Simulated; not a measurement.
# Dy(OMe)3 (C₃H₉DyO₃): structure and electronic state

Aim: characterise Dy(OMe)3 (C₃H₉DyO₃) as a sextet: its structure, frontier levels and distribution of charge and spin.

Method: UKS PBE-D4/def2-TZVP; program: unnamed code, Gaussian basis.

The runs, in order: relaxation at PBE-D4/def2-SVP; a search for the lowest solution at PBE0-D4/def2-SVP; a single point at PBE-D4/def2-TZVP.

2 further runs of the same task are left out: 2 that didn't finish.

## (1) The starting structure

16 atoms, charge 0, spin multiplicity 6.

Atoms are counted from 1 here; the program's logs count them from 0.

Angles: O2–Dy1–C3 27.4°, O2–Dy1–O7 110.4°, O2–Dy1–C8 129.9°, O2–Dy1–O12 108.7°, O2–Dy1–C13 85.4°, C3–Dy1–O7 83.3°, C3–Dy1–C8 102.6°, C3–Dy1–O12 113.6°, C3–Dy1–C13 84.5°, O7–Dy1–C8 24.3°, O7–Dy1–O12 104.8°, O7–Dy1–C13 97.1°, C8–Dy1–O12 83.6°, C8–Dy1–C13 84.4°, O12–Dy1–C13 29.6°, Dy1–O2–C3 111.5°, Dy1–C3–O2 41.1°, Dy1–C3–H4 103.6° and more.

Coordinates:

```xyz
16

Dy    0.5568   -0.6119   -1.2412
O     2.0578   -0.9694    0.0270
C     2.2750    0.1159    0.8846
H     2.9552    0.8568    0.4268
H     2.7454   -0.2471    1.8106
H     1.3152    0.6217    1.1603
O    -0.0151    1.2917   -1.1194
C    -1.3631    1.6312   -1.3177
H    -1.5293    2.0086   -2.3403
H    -1.6412    2.4317   -0.6169
H    -2.0296    0.7623   -1.1363
O    -1.0347   -1.6599   -0.6572
C    -1.0574   -1.5744    0.7404
H    -0.2555   -2.1941    1.1917
H    -2.0248   -1.9506    1.1019
H    -0.9547   -0.5125    1.0857
```

Dy takes a core potential in the def2 sets. No spin-orbit coupling is included.

The start is a GFN2-xTB geometry.

## (2) Relaxation at PBE-D4/def2-SVP

Contents of in.yaml:

```yaml
crystal:
  periodic: [false, false, false]
  atoms:
    - {symbol: Dy, position_ang: [0.556850, -0.611900, -1.241190]}
    - {symbol: O, position_ang: [2.057790, -0.969360, 0.026980]}
    - {symbol: C, position_ang: [2.275050, 0.115890, 0.884590]}
    - {symbol: H, position_ang: [2.955220, 0.856770, 0.426790]}
    - {symbol: H, position_ang: [2.745420, -0.247120, 1.810640]}
    - {symbol: H, position_ang: [1.315190, 0.621680, 1.160340]}
    - {symbol: O, position_ang: [-0.015110, 1.291740, -1.119360]}
    - {symbol: C, position_ang: [-1.363140, 1.631200, -1.317670]}
    - {symbol: H, position_ang: [-1.529280, 2.008640, -2.340330]}
    - {symbol: H, position_ang: [-1.641180, 2.431710, -0.616880]}
    - {symbol: H, position_ang: [-2.029570, 0.762310, -1.136350]}
    - {symbol: O, position_ang: [-1.034730, -1.659920, -0.657150]}
    - {symbol: C, position_ang: [-1.057410, -1.574390, 0.740360]}
    - {symbol: H, position_ang: [-0.255540, -2.194140, 1.191680]}
    - {symbol: H, position_ang: [-2.024810, -1.950570, 1.101870]}
    - {symbol: H, position_ang: [-0.954750, -0.512550, 1.085680]}
basis:
  gaussian: {orbitals: def2-SVP}
magnetization: {spin_polarized: true, initial_magnetization: 5}
hamiltonian: {xc: pbe, dispersion: d4}
scf: {lower_state_search: "off"}
output: {orbitals: {seedname: orbitals}}
relax: {f_tol: 0.03, max_steps: 70}
```

On the command line:

```sh
dft run in.yaml --threads 4 --pin off --events-out ev --progress --plain --max-ram 6963MiB
```

Output, cut to the lines that bear on the results:

```text
Functional definition: PBE
  name "PBE"
  cite "Perdew, Burke & Ernzerhof, Phys. Rev. Lett. 77, 3865 (1996) doi:10.1103/PhysRevLett.77.3865"
  parent pbe
[...]
basis functions trapped inside cores are left out: 1
2155 factors; their error is unknown
[...]
mean field -33452.98317062 eV, -1229.3744562740 hartree, gradient 2.5e-6 eV, S^2 8.757089; 0 other end points of the search recorded, 0 dependent functions left out
[...]
reference -33452.98325303 eV, -1229.3744593022 hartree; 47, 42 occupied and 159, 164 virtual orbitals, 2155 factors
relax step   1: F+E_penalty+E_count = -33453.33543437 eV  Δ(F+E_penalty+E_count) = +0.000e0 eV  max|allowed force component| = 1.985e0 eV/Å  Δτ_max = 0.0000 Å  (181 SCF iters, accepted)
[...]
relax step   4: F+E_penalty+E_count = -33454.05345600 eV  Δ(F+E_penalty+E_count) = -1.665e-1 eV  max|allowed force component| = 2.128e-1 eV/Å  Δτ_max = 0.2000 Å  (109 SCF iters, accepted)
[...]
relax step   7: F+E_penalty+E_count = -33454.23111839 eV  Δ(F+E_penalty+E_count) = -3.072e-2 eV  max|allowed force component| = 3.363e-1 eV/Å  Δτ_max = 0.1597 Å  (104 SCF iters, accepted)
[...]
relax step  10: F+E_penalty+E_count = -33454.32266293 eV  Δ(F+E_penalty+E_count) = -2.674e-2 eV  max|allowed force component| = 1.907e-1 eV/Å  Δτ_max = 0.1936 Å  (101 SCF iters, accepted)
[...]
Atom 1 at     2.101026     0.050504     0.194811 Å, force     0.009479     0.004897     0.011150 eV/Å
Atom 2 at     3.177079     0.488779     0.953100 Å, force    -0.018033    -0.001229    -0.021911 eV/Å
Atom 3 at     3.919874     1.057581     0.339791 Å, force    -0.006906    -0.005223     0.008098 eV/Å
Atom 4 at     3.734200    -0.359050     1.423687 Å, force    -0.000870     0.000870     0.001865 eV/Å
Atom 5 at     2.861988     1.166608     1.784515 Å, force     0.002487    -0.006974    -0.008339 eV/Å
Atom 6 at    -0.698600     1.089375    -1.510415 Å, force    -0.026938     0.016485    -0.011071 eV/Å
Atom 7 at    -1.560287     2.124394    -1.846880 Å, force     0.020255    -0.019623     0.000735 eV/Å
Atom 8 at    -1.592821     2.297532    -2.951382 Å, force     0.000053     0.000405     0.013332 eV/Å
Atom 9 at    -1.256352     3.094726    -1.381432 Å, force    -0.000156    -0.010287    -0.004068 eV/Å
Atom 10 at    -2.612276     1.926538    -1.522649 Å, force     0.005633     0.001848    -0.000418 eV/Å
Atom 11 at    -0.803980    -1.793612     0.279468 Å, force    -0.017630    -0.008127     0.013159 eV/Å
Atom 12 at    -1.701160    -2.508235     1.061064 Å, force    -0.001200     0.010954    -0.017746 eV/Å
Atom 13 at    -1.189189    -3.269713     1.700248 Å, force    -0.002222     0.003549    -0.001940 eV/Å
Atom 14 at    -2.451255    -3.061676     0.442182 Å, force     0.013694     0.007384     0.010724 eV/Å
Atom 15 at    -2.282742    -1.847888     1.751332 Å, force     0.010490    -0.009025    -0.010653 eV/Å
Dipole moment:     0.104894    -0.196426    -0.307408 e Å
Checks for a lower state left out: stability, starts, cluster_reference, orbital_swaps, neighbouring_geometries, increment
```

It took 23 min on 4 threads of AMD EPYC, shared host; peak memory 0.88 GiB.

The steps of the relaxation:

| step | energy from step 1 (eV) | largest force component (eV/Å) |
| --- | --- | --- |
| 1 | 0.0000 | 1.9853 |
| 2 | -0.4073 | 0.5898 |
| 3 | -0.5515 | 0.6557 |
| 4 | -0.7180 | 0.2128 |
| 5 | -0.8139 | 0.2663 |
| 6 | -0.8650 | 0.4206 |
| 7 | -0.8957 | 0.3363 |
| 8 | -0.9336 | 0.3016 |
| 9 | -0.9605 | 0.3724 |
| 10 | -0.9872 | 0.1907 |
| 11 | -0.9994 | 0.2405 |
| 12 | -1.0095 | 0.1011 |
| 13 | -1.0151 | 0.0656 |
| 14 | -1.0176 | 0.0848 |
| 15 | -1.0182 | 0.0269 |

Close pairs (by a distance rule), those that changed most:

| bond | before (Å) | after (Å) | change (Å) |
| --- | --- | --- | --- |
| Dy1–H16 | 2.777 | 3.871 | +1.095 |
| Dy1–H6 | 2.804 | 3.896 | +1.092 |
| Dy1–C13 | 2.731 | 3.406 | +0.675 |
| Dy1–C3 | 2.829 | 3.413 | +0.585 |
| Dy1–C8 | 2.954 | 3.406 | +0.452 |
| Dy1–O7 | 1.991 | 2.031 | +0.040 |
| Dy1–O12 | 1.993 | 2.031 | +0.038 |
| Dy1–O2 | 1.997 | 2.034 | +0.037 |

Contacts that opened: Dy1–C3 2.83 to 3.41 Å, Dy1–C8 2.95 to 3.41 Å, Dy1–C13 2.73 to 3.41 Å.

Bonds by kind at the end (by distance):

| bond | count | shortest (Å) | longest (Å) |
| --- | --- | --- | --- |
| Dy–O | 3 | 2.031 | 2.034 |
| C–O | 3 | 1.387 | 1.388 |
| C–H | 9 | 1.118 | 1.119 |

## (3) Searching for the lowest solution, PBE0-D4/def2-SVP

start.molden holds the orbitals of an earlier run on this state, given as this run's starting guess.

Contents of in.yaml:

```yaml
crystal:
  periodic: [false, false, false]
  atoms:
    - {symbol: Dy, position_ang: [0.354495, -0.455872, -0.717441]}
    - {symbol: O, position_ang: [2.101026, 0.050504, 0.194811]}
    - {symbol: C, position_ang: [3.177079, 0.488779, 0.953100]}
    - {symbol: H, position_ang: [3.919874, 1.057581, 0.339791]}
    - {symbol: H, position_ang: [3.734200, -0.359050, 1.423687]}
    - {symbol: H, position_ang: [2.861988, 1.166608, 1.784515]}
    - {symbol: O, position_ang: [-0.698600, 1.089375, -1.510415]}
    - {symbol: C, position_ang: [-1.560287, 2.124394, -1.846880]}
    - {symbol: H, position_ang: [-1.592821, 2.297532, -2.951382]}
    - {symbol: H, position_ang: [-1.256352, 3.094726, -1.381432]}
    - {symbol: H, position_ang: [-2.612276, 1.926538, -1.522649]}
    - {symbol: O, position_ang: [-0.803980, -1.793612, 0.279468]}
    - {symbol: C, position_ang: [-1.701160, -2.508235, 1.061064]}
    - {symbol: H, position_ang: [-1.189189, -3.269713, 1.700248]}
    - {symbol: H, position_ang: [-2.451255, -3.061676, 0.442182]}
    - {symbol: H, position_ang: [-2.282742, -1.847888, 1.751332]}
basis:
  gaussian: {orbitals: def2-SVP, initial_orbitals: start.molden}
magnetization: {spin_polarized: true, initial_magnetization: 5}
hamiltonian: {xc: pbe0, dispersion: d4}
output: {orbitals: {seedname: orbitals}}
```

Same command.

Output, cut to the lines that bear on the results:

```text
Functional definition: PBE0
  name "PBE0"
  cite "Adamo & Barone, J. Chem. Phys. 110, 6158 (1999) doi:10.1063/1.478522"
  cite "Perdew, Burke & Ernzerhof, Phys. Rev. Lett. 77, 3865 (1996) doi:10.1103/PhysRevLett.77.3865"
  parent pbe
[...]
basis functions trapped inside cores are left out: 1
2074 factors; integrals over basis functions are off by at most 1.2e-3 eV
[...]
mean field -33449.77052271 eV, -1229.2563936406 hartree, gradient 4.6e-6 eV, S^2 8.756551; 7 other end points of the search recorded, 0 dependent functions left out
reference -33449.77057655 eV, -1229.2563956195 hartree; 47, 42 occupied and 159, 164 virtual orbitals, 2074 factors
Total energy: -33449.99763567 eV, -1229.2647398883 hartree
```

It took 17 min on 4 threads of AMD EPYC, shared host; peak memory 1.3 GiB.

Report: HOMO -6.74 eV, LUMO -1.49 eV (over both spins); ⟨S²⟩ 8.757 (pure: 8.75).

## (4) Single point, PBE-D4/def2-TZVP

Edit in.yaml of step 3 so:

```diff
@@ -20,5 +20,6 @@
 basis:
-  gaussian: {orbitals: def2-SVP, initial_orbitals: start.molden}
+  gaussian: {orbitals: def2-TZVP, initial_orbitals: start.molden}
 magnetization: {spin_polarized: true, initial_magnetization: 5}
-hamiltonian: {xc: pbe0, dispersion: d4}
-output: {orbitals: {seedname: orbitals}}
+hamiltonian: {xc: pbe, dispersion: d4}
+scf: {omitted_lower_state_checks: [starts]}
+output: {forces: true, orbitals: {seedname: orbitals}}
```

Launched as before.

Output, cut to the lines that bear on the results:

```text
Functional definition: PBE
  name "PBE"
  cite "Perdew, Burke & Ernzerhof, Phys. Rev. Lett. 77, 3865 (1996) doi:10.1103/PhysRevLett.77.3865"
  parent pbe
[...]
basis functions trapped inside cores are left out: 1
2225 factors; their error is unknown
[...]
mean field -33465.79311830 eV, -1229.8452131681 hartree, gradient 3.4e-9 eV, S^2 8.756345; 0 other end points of the search recorded, 0 dependent functions left out
[...]
reference -33465.79320459 eV, -1229.8452163395 hartree; 47, 42 occupied and 285, 290 virtual orbitals, 2225 factors
Total energy: -33466.05757991 eV, -1229.8549319531 hartree
Atom 0 at     0.354495    -0.455872    -0.717441 Å, force     0.011706     0.017879     0.022464 eV/Å
Atom 1 at     2.101026     0.050504     0.194811 Å, force    -0.096084    -0.016478    -0.031504 eV/Å
[...]
Atom 7 at    -1.560287     2.124394    -1.846880 Å, force    -0.366326     0.446089    -0.174104 eV/Å
Atom 8 at    -1.592821     2.297532    -2.951382 Å, force     0.056809    -0.102129     0.306251 eV/Å
Atom 9 at    -1.256352     3.094726    -1.381432 Å, force    -0.025403    -0.308798    -0.097962 eV/Å
Atom 10 at    -2.612276     1.926538    -1.522649 Å, force     0.313870    -0.007928    -0.060309 eV/Å
Atom 11 at    -0.803980    -1.793612     0.279468 Å, force     0.050943     0.069788    -0.035037 eV/Å
Atom 12 at    -1.701160    -2.508235     1.061064 Å, force    -0.409158    -0.320860     0.327916 eV/Å
Atom 13 at    -1.189189    -3.269713     1.700248 Å, force    -0.076448     0.231390    -0.205067 eV/Å
Atom 14 at    -2.451255    -3.061676     0.442182 Å, force     0.250460     0.182539     0.118755 eV/Å
Atom 15 at    -2.282742    -1.847888     1.751332 Å, force     0.204232    -0.133256    -0.225069 eV/Å
Dipole moment:     0.115012    -0.207401    -0.325007 e Å
Checks for a lower state left out: starts
```

Wall time 5.3 min (4 threads of AMD EPYC, shared host); peak memory 1.6 GiB.

Report: HOMO -4.69 eV, LUMO -3.90 eV (over both spins); ⟨S²⟩ 8.756 (pure: 8.75).

Mulliken charges, from this run's orbitals:

Dy1 1.13; O2 -0.51; C3 -0.18; H4 0.10; H5 0.10; H6 0.11; O7 -0.51; C8 -0.18; H9 0.10; H10 0.11; H11 0.10; O12 -0.51; C13 -0.18; H14 0.11; H15 0.10; H16 0.10

Mulliken spin populations:

Dy1 4.84; O2 0.05; C3 0.00; H4 0.00; H5 0.00; H6 0.00; O7 0.05; C8 0.00; H9 0.00; H10 0.00; H11 0.00; O12 0.05; C13 0.00; H14 0.00; H15 0.00; H16 0.00

Largest Mayer bond orders: O7–C8 1.06; O2–C3 1.06; O12–C13 1.06; C8–H9 0.96; C3–H6 0.96; C13–H15 0.96; C13–H16 0.96; C3–H4 0.96; C3–H5 0.96; C8–H10 0.96.

## (5) Results

```
                                        quantity                     value
                                     point group                        C1
                    near neighbours of the metal  O 2.03, O 2.03, O 2.03 Å
HOMO, LUMO at PBE-D4/def2-TZVP (over both spins)           -4.69, -3.90 eV
                                            ⟨S²⟩                     8.756
charge on the metal (Mulliken, PBE-D4/def2-TZVP)                   +1.13 e
                    spin on the metal (Mulliken)                      4.84
                       dipole at PBE-D4/def2-SVP                    1.82 D
```

**Reading.** The molecule keeps its bonding pattern by the stored test; the atoms moved 1.19 Å (rms), and the angle Dy1–O12–C13 went from 106° to 170°. Of 5 unpaired electrons, 4.84 sit on the metal by Mulliken's count. No usable vibrations, so a minimum isn't proven. Whether this spin is the lowest isn't tested here. The point group is read from a loosely relaxed geometry; soft torsions can leave it below the true symmetry.
